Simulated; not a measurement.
# MoS2: symmetry broken, then relaxed, part 2 of 3

The task, for MoS2: disturb the structure and relax it again.

DFT PBE+D3(BJ), scalar-relativistic, plane waves, PAW. Earlier steps stand in the parts before.

### 6 Relaxing from there

The input, input.yaml:

```yaml
crystal:
  lattice:
    - [1.5764743774, -2.7305337186, 0.0]
    - [3.1529487549, 0.0, 0.0]
    - [1.5764743774, -0.9101779062, 11.9930699662]
  atoms:
    - { symbol: Mo, position: [1.0554266128, 1.0143427897, -0.0243628448] }
    - { symbol: Mo, position: [0.5554266128, 0.5143427897, 0.4756371552] }
    - { symbol: S, position: [0.5955028125, 0.6160447241, 0.1425330656] }
    - { symbol: S, position: [0.0955028125, 0.1160447241, 0.6425330656] }
    - { symbol: S, position: [0.6824205747, 0.7029624862, 0.8817797791] }
    - { symbol: S, position: [0.1824205747, 0.2029624862, 0.3817797791] }
basis:
  ecutwfc: 420
kpoints:
  mp_grid: { grid: [12, 12, 10] }
hamiltonian:
  xc: pbe
  dispersion: d3bj
scf:
  occupations: { method: gaussian, width: 0.05 }
output:
  forces: true
  stress: true
  eigenvalues: true
relax:
  adjacent_minimum: "off"
  f_tol: 0.01
  max_steps: 80
  cell: { stress_tol: 0.1 }
```

Run with:

```console
dft run input.yaml --threads 2 --pin off --max-ram 5120MiB --backend cpu --events-out ev --progress --plain --runs-dir out
```

What it wrote:

```text
Warning: RAYON_NUM_THREADS=2 ignored (pool sized by the plan → 2); use --threads N
Engine: dft, x86_64-unknown-linux-gnu
Pseudopotentials: kind: paw
Pseudopotential: Mo, paw, valence charge 14, recommended cutoff 420 eV (normal), Mo.paw
Pseudopotential: S, paw, valence charge 6, recommended cutoff 420 eV (normal), S.paw
Functional definition: PBE
  parameter kappa = 0.804
  parameter beta = 0.06672455060314922
  exchange = pbe_x(kappa = kappa, mu = beta*pi^2/3)
  correlation = pbe_c(beta = beta)
Crystal: 6 atoms, lattice volume = 103.251 Å³
Basis set: ecut = 420 eV, 1991 PW (Γ), exchange–correlation on 48×48×180 points (8 copies of the dense FFT grid, shifted against one another)
Bands: 32, of which v1, the nominal top of the filled ones, is band 26 counted from 1 (25 counted from 0)
Symmetry: 2 space group operations
Space group: P1 (ITA 1), of the structure as read, at distance tolerance 4.7e-5 Å
k-points: 724 of 1440 (time reversal used)
Non-local potential: Mo, projectors of the file, l = 0: 3, l = 1: 2, l = 2: 2, l = 3: 1
Non-local potential: S, projectors of the file, l = 0: 2, l = 1: 2, l = 2: 2
PAW form: soft (Blöchl's): semilocal exchange-correlation on the pseudo side does not see the compensation charge
PAW one-centre angular grid: Mo, 590 points (default); XC on 64 Gauss nodes
PAW one-centre angular grid: S, 110 points (default); XC on 64 Gauss nodes
Initial density: superposition of atomic densities (neutral atoms: chi_scale 0, normalization atom), corrected by the library's trained network
Initial wavefunctions: pseudopotential atomic-orbital guess
Functional: x = pbe(κ = 0.804, μ = 0.2195149727645171), c = pbe(β = 0.06672455060314922)
SCF iter   1: F=—  HF=-13521.581133 eV  |F-HF|=—  |Δ(HF+E_count)|=         —  Δρ=8.33e-3  dr2=1.23e-1  ethr=1.77e-3  ⟨swp⟩=6.5  Hψ=103185  notcnv=0
preconditioner: auto → Kerker (q_TF=auto, 2.434 Å⁻¹)  [metal: Δε(μ)=0.002 eV  Ē_g=7.616 eV  σ=0.050 eV  W_gap=0.03  n_scr=26 (ndim 8)  ℏωp=21.9 eV  f_vac=0.005  D(μ)=2.37/eV (n_scr^D=6)]
SCF iter   2: F=—  HF=-13521.572499 eV  |F-HF|=—  |Δ(HF+E_count)|=   8.63e-3  Δρ=4.59e-3  dr2=3.80e-2  ethr=2.37e-4  ⟨swp⟩=1.1  Hψ=29021  notcnv=0  defer=11
SCF iter   3: F=—  HF=-13521.571712 eV  |F-HF|=—  |Δ(HF+E_count)|=   7.87e-4  Δρ=6.62e-4  dr2=1.74e-3  ethr=7.32e-5  ⟨swp⟩=1.2  Hψ=22430  notcnv=0  defer=11
SCF iter   4: F=—  HF=-13521.571562 eV  |F-HF|=—  |Δ(HF+E_count)|=   1.51e-4  Δρ=2.16e-4  dr2=1.12e-4  ethr=3.34e-6  ⟨swp⟩=2.4  Hψ=29684  notcnv=0  defer=11
SCF iter   5: F=—  HF=-13521.571555 eV  |F-HF|=—  |Δ(HF+E_count)|=   6.12e-6  Δρ=6.94e-5  dr2=6.48e-6  ethr=2.14e-7  ⟨swp⟩=2.2  Hψ=32140  notcnv=0  defer=11
SCF iter   6: F=—  HF=-13521.571564 eV  |F-HF|=—  |Δ(HF+E_count)|=   8.73e-6  Δρ=1.75e-5  dr2=3.70e-7  ethr=1.25e-8  ⟨swp⟩=2.0  Hψ=33942  notcnv=0  defer=17
SCF iter   7: F=-13521.571564 eV  HF=-13521.571564 eV  |F-HF|=1.39e-8  |Δ(HF+E_count)|=   2.71e-7  Δρ=4.17e-6  dr2=2.23e-8  ethr=1.92e-10  ⟨swp⟩=9.3  Hψ=101082  notcnv=0
SCF 1 converged in 7 iterations: F = -13521.571564 eV  dr2 = 2.23e-8
relax step   1: F+E_penalty+E_count = -13521.57156447 eV  Δ(F+E_penalty+E_count) = +0.000e0 eV  max|allowed force component| = 1.060e1 eV/Å  Δτ_max = 0.0000 Å  P = +20.140 GPa  Ω = 103.251 Å³  (7 SCF iters, dr2 threshold 1.00e-7 eV, accepted)
Crystal: 6 atoms, lattice volume = 104.691 Å³
Basis set: ecut = 420 eV, 2055 PW (Γ), exchange–correlation on 48×48×180 points (8 copies of the dense FFT grid, shifted against one another)
Initial density: handed on by an earlier stage of this run
Initial wavefunctions: those handed on with the density
iter 1 solved again at ethr=1.87e-3 eV; its pass at ethr=3.10e-3 eV (dr2=9.71e-1 eV) is discarded
SCF iter   1: F=—  HF=-13527.198092 eV  |F-HF|=—  |Δ(HF+E_count)|=         —  Δρ=2.69e-2  dr2=9.48e-1  ethr=1.87e-3  ⟨swp⟩=1.0  Hψ=139047  notcnv=0
preconditioner: auto → Resta (q_TF=auto, 2.428 Å⁻¹)  ε∞=9.0  [insulator: Δε(μ)=0.220 eV  Ē_g=7.709 eV  σ=0.050 eV  W_gap=1.00  n_scr=26 (ndim 8)  ℏωp=21.8 eV  f_vac=0.006  D(μ)=0.00/eV (n_scr^D=0)  ε∞_Penn≈9.0]
SCF iter   2: F=—  HF=-13527.081152 eV  |F-HF|=—  |Δ(HF+E_count)|=   1.17e-1  Δρ=1.35e-2  dr2=2.10e-1  ethr=1.82e-3  ⟨swp⟩=2.0  Hψ=27163  notcnv=0
SCF iter   3: F=—  HF=-13527.049594 eV  |F-HF|=—  |Δ(HF+E_count)|=   3.16e-2  Δρ=1.78e-3  dr2=2.53e-3  ethr=4.04e-4  ⟨swp⟩=2.6  Hψ=37906  notcnv=0
SCF iter   4: F=—  HF=-13527.050168 eV  |F-HF|=—  |Δ(HF+E_count)|=   5.73e-4  Δρ=2.86e-4  dr2=9.03e-5  ethr=4.86e-6  ⟨swp⟩=2.7  Hψ=43015  notcnv=0
SCF iter   5: F=—  HF=-13527.050171 eV  |F-HF|=—  |Δ(HF+E_count)|=   3.86e-6  Δρ=5.97e-5  dr2=4.59e-6  ethr=1.74e-7  ⟨swp⟩=2.0  Hψ=33141  notcnv=0
SCF iter   6: F=-13527.050175 eV  HF=-13527.050175 eV  |F-HF|=1.75e-7  |Δ(HF+E_count)|=   3.54e-6  Δρ=1.49e-5  dr2=3.36e-7  ethr=1.15e-9  ⟨swp⟩=7.3  Hψ=107305  notcnv=0
SCF 2 converged in 6 iterations: F = -13527.050175 eV  dr2 = 3.36e-7
relax step   2: F+E_penalty+E_count = -13527.05017512 eV  Δ(F+E_penalty+E_count) = -5.479e0 eV  max|allowed force component| = 4.709e0 eV/Å  Δτ_max = 0.1995 Å  P = -0.847 GPa  Ω = 104.691 Å³  energy of the carried Pulay correction = -2.113e-4 eV  (6 SCF iters, dr2 threshold 6.00e-7 eV, accepted)
Crystal: 6 atoms, lattice volume = 102.911 Å³
iter 1 solved again at ethr=1.04e-3 eV; its pass at ethr=3.10e-3 eV (dr2=5.43e-1 eV) is discarded
SCF iter   1: F=—  HF=-13527.906014 eV  |F-HF|=—  |Δ(HF+E_count)|=         —  Δρ=1.99e-2  dr2=5.56e-1  ethr=1.04e-3  ⟨swp⟩=1.0  Hψ=150788  notcnv=0
preconditioner: auto → Resta (q_TF=auto, 2.435 Å⁻¹)  ε∞=8.8  [insulator: Δε(μ)=0.735 eV  Ē_g=7.883 eV  σ=0.050 eV  W_gap=1.00  n_scr=24 (ndim 8)  ℏωp=22.0 eV  f_vac=0.010  D(μ)=0.00/eV (n_scr^D=0)  ε∞_Penn≈8.8]
SCF iter   2: F=—  HF=-13527.818656 eV  |F-HF|=—  |Δ(HF+E_count)|=   8.74e-2  Δρ=9.70e-3  dr2=6.21e-2  ethr=1.04e-3  ⟨swp⟩=2.4  Hψ=34312  notcnv=0  defer=7
SCF iter   3: F=—  HF=-13527.813172 eV  |F-HF|=—  |Δ(HF+E_count)|=   5.48e-3  Δρ=3.75e-3  dr2=1.69e-2  ethr=1.19e-4  ⟨swp⟩=2.4  Hψ=41128  notcnv=0  defer=239
SCF iter   4: F=—  HF=-13527.812385 eV  |F-HF|=—  |Δ(HF+E_count)|=   7.86e-4  Δρ=1.48e-3  dr2=1.88e-3  ethr=3.24e-5  ⟨swp⟩=2.0  Hψ=29806  notcnv=0  defer=239
SCF iter   5: F=—  HF=-13527.812420 eV  |F-HF|=—  |Δ(HF+E_count)|=   3.47e-5  Δρ=2.87e-4  dr2=7.84e-5  ethr=3.61e-6  ⟨swp⟩=2.2  Hψ=35876  notcnv=0  defer=239
SCF iter   6: F=—  HF=-13527.812444 eV  |F-HF|=—  |Δ(HF+E_count)|=   2.40e-5  Δρ=6.46e-5  dr2=4.73e-6  ethr=1.51e-7  ⟨swp⟩=2.1  Hψ=33855  notcnv=0  defer=239
SCF iter   7: F=-13527.812449 eV  HF=-13527.812449 eV  |F-HF|=1.37e-7  |Δ(HF+E_count)|=   4.49e-6  Δρ=1.31e-5  dr2=2.29e-7  ethr=1.15e-9  ⟨swp⟩=7.8  Hψ=113038  notcnv=0
SCF 3 converged in 7 iterations: F = -13527.812449 eV  dr2 = 2.29e-7
relax step   3: F+E_penalty+E_count = -13527.81244871 eV  Δ(F+E_penalty+E_count) = -7.623e-1 eV  max|allowed force component| = 2.455e0 eV/Å  Δτ_max = 0.1952 Å  P = +2.749 GPa  Ω = 102.911 Å³  energy of the carried Pulay correction = +5.039e-5 eV  (7 SCF iters, dr2 threshold 6.00e-7 eV, accepted)
Crystal: 6 atoms, lattice volume = 102.598 Å³
Basis set: ecut = 420 eV, 1981 PW (Γ), exchange–correlation on 48×48×180 points (8 copies of the dense FFT grid, shifted against one another)
iter 1 solved again at ethr=1.35e-4 eV; its pass at ethr=3.10e-3 eV (dr2=7.03e-2 eV) is discarded
SCF iter   1: F=—  HF=-13528.107886 eV  |F-HF|=—  |Δ(HF+E_count)|=         —  Δρ=6.97e-3  dr2=6.17e-2  ethr=1.35e-4  ⟨swp⟩=1.5  Hψ=130072  notcnv=0
preconditioner: auto → Resta (q_TF=auto, 2.436 Å⁻¹)  ε∞=8.8  [insulator: Δε(μ)=0.796 eV  Ē_g=7.897 eV  σ=0.050 eV  W_gap=1.00  n_scr=26 (ndim 8)  ℏωp=22.0 eV  f_vac=0.007  D(μ)=0.00/eV (n_scr^D=0)  ε∞_Penn≈8.8]
SCF iter   2: F=—  HF=-13528.099448 eV  |F-HF|=—  |Δ(HF+E_count)|=   8.44e-3  Δρ=3.66e-3  dr2=1.50e-2  ethr=1.19e-4  ⟨swp⟩=1.2  Hψ=23379  notcnv=0
SCF iter   3: F=—  HF=-13528.096887 eV  |F-HF|=—  |Δ(HF+E_count)|=   2.56e-3  Δρ=5.30e-4  dr2=3.88e-4  ethr=2.88e-5  ⟨swp⟩=2.6  Hψ=34703  notcnv=0
SCF iter   4: F=—  HF=-13528.096863 eV  |F-HF|=—  |Δ(HF+E_count)|=   2.39e-5  Δρ=1.16e-4  dr2=9.14e-6  ethr=7.45e-7  ⟨swp⟩=2.0  Hψ=31452  notcnv=0
SCF iter   5: F=—  HF=-13528.096867 eV  |F-HF|=—  |Δ(HF+E_count)|=   3.63e-6  Δρ=2.41e-5  dr2=6.91e-7  ethr=1.76e-8  ⟨swp⟩=2.1  Hψ=35227  notcnv=0
SCF iter   6: F=-13528.096868 eV  HF=-13528.096867 eV  |F-HF|=9.38e-8  |Δ(HF+E_count)|=   7.73e-7  Δρ=6.64e-6  dr2=6.45e-8  ethr=1.15e-9  ⟨swp⟩=6.1  Hψ=95072  notcnv=0
SCF 4 converged in 6 iterations: F = -13528.096868 eV  dr2 = 6.45e-8
relax step   4: F+E_penalty+E_count = -13528.09686759 eV  Δ(F+E_penalty+E_count) = -2.844e-1 eV  max|allowed force component| = 1.055e-1 eV/Å  Δτ_max = 0.0614 Å  P = +1.257 GPa  Ω = 102.598 Å³  energy of the carried Pulay correction = +9.685e-5 eV  (6 SCF iters, dr2 threshold 6.00e-7 eV, accepted)
Crystal: 6 atoms, lattice volume = 103.298 Å³
Basis set: ecut = 420 eV, 2003 PW (Γ), exchange–correlation on 48×48×180 points (8 copies of the dense FFT grid, shifted against one another)
iter 1 solved again at ethr=3.77e-6 eV; its pass at ethr=3.10e-3 eV (dr2=1.96e-3 eV) is discarded
SCF iter   1: F=—  HF=-13528.101032 eV  |F-HF|=—  |Δ(HF+E_count)|=         —  Δρ=8.33e-4  dr2=1.82e-3  ethr=3.77e-6  ⟨swp⟩=2.0  Hψ=124018  notcnv=0
preconditioner: auto → Resta (q_TF=auto, 2.433 Å⁻¹)  ε∞=8.8  [insulator: Δε(μ)=0.796 eV  Ē_g=7.836 eV  σ=0.050 eV  W_gap=1.00  n_scr=26 (ndim 8)  ℏωp=21.9 eV  f_vac=0.008  D(μ)=0.00/eV (n_scr^D=0)  ε∞_Penn≈8.8]
SCF iter   2: F=—  HF=-13528.100802 eV  |F-HF|=—  |Δ(HF+E_count)|=   2.30e-4  Δρ=4.06e-4  dr2=3.91e-4  ethr=3.51e-6  ⟨swp⟩=1.0  Hψ=23204  notcnv=0
SCF iter   3: F=—  HF=-13528.100729 eV  |F-HF|=—  |Δ(HF+E_count)|=   7.28e-5  Δρ=8.51e-5  dr2=1.97e-5  ethr=7.53e-7  ⟨swp⟩=2.5  Hψ=31558  notcnv=0
SCF iter   4: F=—  HF=-13528.100727 eV  |F-HF|=—  |Δ(HF+E_count)|=   2.13e-6  Δρ=2.64e-5  dr2=7.73e-7  ethr=3.78e-8  ⟨swp⟩=2.0  Hψ=33105  notcnv=0
iter 5 did not close the SCF: its close was put off for the readings that it lacked (scf_convergence_deferred on its scf_iter line)
SCF iter   5: F=-13528.100727 eV  HF=-13528.100727 eV  |F-HF|=5.05e-8  |Δ(HF+E_count)|=   4.15e-7  Δρ=5.38e-6  dr2=5.39e-8  ethr=1.49e-9  ⟨swp⟩=2.0  Hψ=34397  notcnv=0
SCF iter   6: F=-13528.100727 eV  HF=-13528.100727 eV  |F-HF|=6.51e-10  |Δ(HF+E_count)|=   6.73e-8  Δρ=1.50e-6  dr2=6.73e-9  ethr=1.04e-10  ⟨swp⟩=2.0  Hψ=70069  notcnv=0
SCF 5 converged in 6 iterations: F = -13528.100727 eV  dr2 = 6.73e-9
relax step   5: F+E_penalty+E_count = -13528.10072710 eV  Δ(F+E_penalty+E_count) = -3.860e-3 eV  max|allowed force component| = 2.906e-2 eV/Å  Δτ_max = 0.0079 Å  P = -0.065 GPa  Ω = 103.298 Å³  energy of the carried Pulay correction = -6.883e-6 eV  (6 SCF iters, dr2 threshold 6.00e-7 eV, accepted)
Crystal: 6 atoms, lattice volume = 103.266 Å³
iter 1 solved again at ethr=1.64e-7 eV; its pass at ethr=3.10e-3 eV (dr2=8.54e-5 eV) is discarded
SCF iter   1: F=—  HF=-13528.100895 eV  |F-HF|=—  |Δ(HF+E_count)|=         —  Δρ=1.82e-4  dr2=7.03e-5  ethr=1.64e-7  ⟨swp⟩=3.0  Hψ=132077  notcnv=0
preconditioner: auto → Resta (q_TF=auto, 2.434 Å⁻¹)  ε∞=8.8  [insulator: Δε(μ)=0.789 eV  Ē_g=7.835 eV  σ=0.050 eV  W_gap=1.00  n_scr=26 (ndim 8)  ℏωp=21.9 eV  f_vac=0.008  D(μ)=0.00/eV (n_scr^D=0)  ε∞_Penn≈8.8]
SCF iter   2: F=—  HF=-13528.100893 eV  |F-HF|=—  |Δ(HF+E_count)|=   2.14e-6  Δρ=9.95e-5  dr2=1.98e-5  ethr=1.35e-7  ⟨swp⟩=1.0  Hψ=23187  notcnv=0
iter 3 did not close the SCF: its close was put off for the readings that it lacked (scf_convergence_deferred on its scf_iter line)
SCF iter   3: F=-13528.100890 eV  HF=-13528.100890 eV  |F-HF|=4.27e-8  |Δ(HF+E_count)|=   2.86e-6  Δρ=1.38e-5  dr2=2.05e-7  ethr=3.80e-8  ⟨swp⟩=2.3  Hψ=32550  notcnv=0
iter 4 did not close the SCF: its close was put off for the readings that it lacked (scf_convergence_deferred on its scf_iter line)
SCF iter   4: F=-13528.100890 eV  HF=-13528.100890 eV  |F-HF|=8.42e-10  |Δ(HF+E_count)|=   8.55e-9  Δρ=2.33e-6  dr2=7.16e-9  ethr=3.94e-10  ⟨swp⟩=2.1  Hψ=35986  notcnv=0
iter 5 did not close the SCF: its close was put off for the readings that it lacked (scf_convergence_deferred on its scf_iter line)
SCF iter   5: F=-13528.100890 eV  HF=-13528.100890 eV  |F-HF|=2.67e-10  |Δ(HF+E_count)|=   2.60e-9  Δρ=6.00e-7  dr2=3.98e-10  ethr=1.38e-11  ⟨swp⟩=2.3  Hψ=38036  notcnv=0
SCF iter   6: F=-13528.100890 eV  HF=-13528.100890 eV  |F-HF|=2.36e-11  |Δ(HF+E_count)|=  3.33e-10  Δρ=1.31e-7  dr2=2.20e-11  ethr=1.00e-12  ⟨swp⟩=1.0  Hψ=60296  notcnv=0
SCF 6 converged in 6 iterations: F = -13528.100890 eV  dr2 = 2.20e-11
relax step   6: F+E_penalty+E_count = -13528.10088982 eV  Δ(F+E_penalty+E_count) = -1.627e-4 eV  max|allowed force component| = 2.572e-3 eV/Å  Δτ_max = 0.0011 Å  P = +0.006 GPa  Ω = 103.266 Å³  energy of the carried Pulay correction = -2.168e-6 eV  (6 SCF iters, dr2 threshold 2.28e-7 eV, accepted)
Initial wavefunctions: pseudopotential atomic-orbital guess (no wavefunctions were taken with the density)
iter 1 solved again at ethr=1.38e-7 eV; its pass at ethr=3.10e-3 eV (dr2=7.18e-5 eV) is discarded
SCF iter   1: F=—  HF=-13528.100883 eV  |F-HF|=—  |Δ(HF+E_count)|=         —  Δρ=1.16e-6  dr2=2.48e-9  ethr=1.38e-7  ⟨swp⟩=3.6  Hψ=172103  notcnv=0
eigensolver tolerance schedule: the retry pair's looser diagonalisation over-reported the residual by 28911.03 of it (diagonalisation noise at an unbounded share of the residual, at the tolerance the schedule requests for it); recorded, not acted on — ethr = c·dr2/N_el stays at c = 1.0e-1
SCF iter   2: F=—  HF=-13528.100891 eV  |F-HF|=—  |Δ(HF+E_count)|=   7.65e-6  Δρ=5.94e-7  dr2=5.42e-10  ethr=4.77e-12  ⟨swp⟩=3.7  Hψ=58213  notcnv=0
iter 3 did not close the SCF: its close was put off for the readings that it lacked (scf_convergence_deferred on its scf_iter line)
SCF iter   3: F=-13528.100891 eV  HF=-13528.100891 eV  |F-HF|=1.55e-10  |Δ(HF+E_count)|=  6.18e-11  Δρ=3.98e-7  dr2=2.24e-10  ethr=1.04e-12  ⟨swp⟩=1.0  Hψ=23168  notcnv=0
iter 4 did not close the SCF: its close was put off for the readings that it lacked (scf_convergence_deferred on its scf_iter line)
SCF iter   4: F=-13528.100891 eV  HF=-13528.100891 eV  |F-HF|=7.28e-12  |Δ(HF+E_count)|=  3.27e-11  Δρ=6.98e-8  dr2=9.13e-12  ethr=1.00e-12  ⟨swp⟩=2.0  Hψ=32171  notcnv=0
iter 5 did not close the SCF: its close was put off for the readings that it lacked (scf_convergence_deferred on its scf_iter line)
SCF iter   5: F=-13528.100891 eV  HF=-13528.100891 eV  |F-HF|=0.00e0  |Δ(HF+E_count)|=    0.00e0  Δρ=3.01e-8  dr2=1.70e-12  ethr=1.00e-12  ⟨swp⟩=1.0  Hψ=23168  notcnv=0
iter 6 did not close the SCF: its close was put off for the readings that it lacked (scf_convergence_deferred on its scf_iter line)
SCF iter   6: F=-13528.100891 eV  HF=-13528.100891 eV  |F-HF|=1.82e-12  |Δ(HF+E_count)|=    0.00e0  Δρ=2.31e-8  dr2=1.03e-12  ethr=1.00e-12  ⟨swp⟩=1.0  Hψ=23168  notcnv=0
SCF iter   7: F=-13528.100891 eV  HF=-13528.100891 eV  |F-HF|=3.64e-12  |Δ(HF+E_count)|=    0.00e0  Δρ=1.29e-8  dr2=3.28e-13  ethr=1.00e-12  ⟨swp⟩=1.1  Hψ=49430  notcnv=0
SCF 7 converged in 7 iterations: F = -13528.100891 eV  dr2 = 3.28e-13
relax step   7: F+E_penalty+E_count = -13528.10089104 eV  Δ(F+E_penalty+E_count) = -1.222e-6 eV  max|allowed force component| = 2.571e-3 eV/Å  Δτ_max = 0.0000 Å  P = +0.001 GPa  Ω = 103.266 Å³  stress off target by 3.30e-2 GPa  SCF on the basis re-selected at this cell (its energy is not comparable with the rows above)  (7 SCF iters)
basis re-selected at this cell: Δ(F+E_penalty+E_count) = -1.222e-6 eV, ΔP = -0.005 GPa vs the last step (what re-selecting the basis moved, of the pressure what is left beyond the Pulay correction that the steps carried, after the strain that the cell walked since its last selection, with what the two solves' SCF thresholds leave and, on support functions, any second-order correction that the steps lacked; it is no measure of the basis error at this ecutwfc). This SCF's stress stands 3.30e-2 GPa from its target on what of the cell is left free (relax.cell.stress_tol is 1.00e-1 GPa) and its largest allowed force component is 2.57e-3 eV/Å (relax.f_tol is 1.00e-2 eV/Å): within both
SCF converged after 7 iterations
Free energy (F): -13528.100891 eV
Harris-Foulkes:  -13528.100891 eV  (|F-HF|=3.64e-12)
Internal energy: -13528.100891 eV  (E = F + TS)
E sigma→0 (E₀):  -13528.100891 eV
Fermi energy:    12.029420 eV
--- Per-component energies (eV) ---
  E_band       = -281.853208
  E_kinetic    = 1314.490871
  E_local      = -3701.643098  (includes V_loc(G=0)·N_el)
  E_nonlocal   = 398.602409
  E_hartree    = 1412.524530
  E_xc         = -758.081825
  E_vxc        = -811.500363  (∫ρ·V_xc dr)
  E_paw        = -8803.195333  (= ΣΔE_a)
  E_vpaw       = -306.852190  (= ΣTr[D̂ρ^β])
  E_aug_tail   = 0.000079  (compensation charges beyond the density's cutoff)
  E_ewald      = -3388.156660
  E_disp       = -2.641863  (pairwise vdW)
  E_smearing   = -0.000000  (= −TS)
  E_closure    = 0.000000  (closes the sum)
  Σ components = -13528.100891   (vs F -13528.100891, Δ=0.00e0)
--- Forces (eV/Å), atoms counted from 1 ---
  atom   1  Mo     0.00003911     0.00022754    -0.00021797
  atom   2  Mo     0.00003911     0.00022754    -0.00021797
  atom   3  S      0.00009598     0.00025418     0.00257139
  atom   4  S      0.00009598     0.00025418     0.00257139
  atom   5  S     -0.00013508    -0.00048173    -0.00235345
  atom   6  S     -0.00013508    -0.00048173    -0.00235345
  max |Σ_I F_I| component: 4.71e-8 eV/Å
--- Stress (GPa, compression-positive) ---
       -0.012808       0.000258       0.000390
        0.000258      -0.016290      -0.000108
        0.000390      -0.000108       0.032987
  P = ⅓ Tr σ = 0.0013 GPa (0.013 kbar)
--- Band table (eV; the first three rows and the last of 724) ---
  k-point 0: bands = ["-49.9865", "-49.9865", "-24.1484", "-24.1483", "-23.9054", "-23.9054", "-23.9053", "-23.9053", "-3.5809", "-3.2071", "-2.3852", "-1.7791", "4.4594", "5.7298", "7.8390", "8.2179", "8.2183", "8.2415", "8.2418", "9.3332", "9.3336", "9.3784", "9.3787", "10.2803", "10.5471", "11.6372", "13.5754", "13.5757", "13.7094", "13.7095", "13.8059", "13.8065"]
  k-point 1: bands = ["-49.9865", "-49.9865", "-24.1484", "-24.1483", "-23.9054", "-23.9054", "-23.9053", "-23.9053", "-3.5745", "-3.2219", "-2.3652", "-1.7917", "4.4825", "5.6803", "7.9010", "8.2185", "8.2189", "8.2409", "8.2412", "9.3343", "9.3347", "9.3773", "9.3776", "10.1107", "10.6918", "11.6268", "13.5777", "13.5780", "13.7023", "13.7023", "13.8143", "13.8148"]
  k-point 2: bands = ["-49.9865", "-49.9865", "-24.1484", "-24.1483", "-23.9054", "-23.9054", "-23.9053", "-23.9053", "-3.5555", "-3.2614", "-2.3103", "-1.8284", "4.5508", "5.5489", "8.0701", "8.2201", "8.2205", "8.2392", "8.2395", "9.3375", "9.3379", "9.3741", "9.3744", "9.8348", "10.8944", "11.5954", "13.5843", "13.5846", "13.6857", "13.6858", "13.8346", "13.8350"]
  k-point 723: bands = ["-49.9440", "-49.9440", "-24.3141", "-24.3141", "-24.0647", "-24.0647", "-23.9998", "-23.9998", "-1.4615", "-1.4615", "-1.2560", "-1.2560", "4.8853", "4.8853", "5.8440", "5.8440", "6.6924", "6.6924", "7.6407", "7.6407", "8.8726", "8.8726", "9.8850", "9.8850", "10.1812", "10.1812", "13.1783", "13.1783", "13.6942", "13.6942", "14.7669", "14.7669"]
--- Relaxed structure (6 steps of the walk, 6 accepted, 1 SCFs on fresh bases) ---
  F+E_penalty+E_count = -13528.10089104 eV   max|allowed force component| = 2.571e-3 eV/Å   (the final SCF, on the basis selected at the relaxed cell)
  cell:  # Å, volume = 103.2658 Å³
    - [1.5766933162608119, -2.7309948189544633, -0.0001914889842853173]
    - [3.1533715452171247, -8.710717056528893e-6, 4.6899380136681525e-5]
    - [1.5768666812551135, -0.9093904546889916, 11.991111583962446]
  atoms:
    - { symbol: Mo, position: [0.9999967652354422, 0.9999875553346529, 2.6473452694394912e-5] }
    - { symbol: Mo, position: [0.499996765235442, 0.49998755533465333, 0.5000264734526944] }
    - { symbol: S, position: [0.6233179741814343, 0.6231581570533115, 0.13033147014043395] }
    - { symbol: S, position: [0.12331797418143436, 0.12315815705331082, 0.6303314701404341] }
    - { symbol: S, position: [0.7100352605831242, 0.710204287612036, 0.8695920563068719] }
    - { symbol: S, position: [0.21003526058312405, 0.2102042876120359, 0.3695920563068717] }
```

Wall time 5.8 min (2 threads of Intel Xeon 6975P-C (Granite Rapids), shared host); peak memory 1.9 GiB.

Relaxation path:

| step | energy from step 1 (eV/cell) | largest force component (eV/Å) | pressure (GPa) | volume (Å³) |
| --- | --- | --- | --- | --- |
| 1 | 0.0000 | 10.5991 | 20.14 | 103.25 |
| 2 | -5.4786 | 4.7094 | -0.85 | 104.69 |
| 3 | -6.2409 | 2.4549 | 2.75 | 102.91 |
| 4 | -6.5253 | 0.1055 | 1.26 | 102.60 |
| 5 | -6.5292 | 0.0291 | -0.06 | 103.30 |
| 6 | -6.5293 | 0.0026 | 0.01 | 103.27 |
| 7 | -6.5293 | 0.0026 | 0.00 | 103.27 |

Step 1 is the start. Step 7 repeats the geometry before it on a plane-wave basis chosen anew for that cell, so its energy need not be comparable with the rows above.

|  | before | after | change |
| --- | --- | --- | --- |
| a (Å) | 3.153 | 3.153 | 0.0 % |
| b (Å) | 3.153 | 3.153 | 0.0 % |
| c (Å) | 12.130 | 12.128 | 0.0 % |
| volume (Å³/atom) | 17.21 | 17.21 | 0.0 % |
| shortest distance (Å) | 1.983 | 2.399 | +21.0 % |
| space group (0.01 Å) | P1 | R3m | changed |

### 7 The reference cell

Reference values: F = -6764.0504 eV; pressure 0.01 GPa; largest force 0.001 eV/Å; gap on the mesh 0.79 eV. It was computed beforehand with the settings of the runs below.

### 8 Breaking the symmetry

Atom 3 moved 0.45 Å. Displacements in the unstrained cell, with the mean shift removed:

```
atom  ux (Å)  uy (Å)  uz (Å)
 Mo1   0.108   0.042  -0.095
  S2   0.108   0.042  -0.095
  S3  -0.216  -0.084   0.190
```

(Continued in part 3 of 3.)
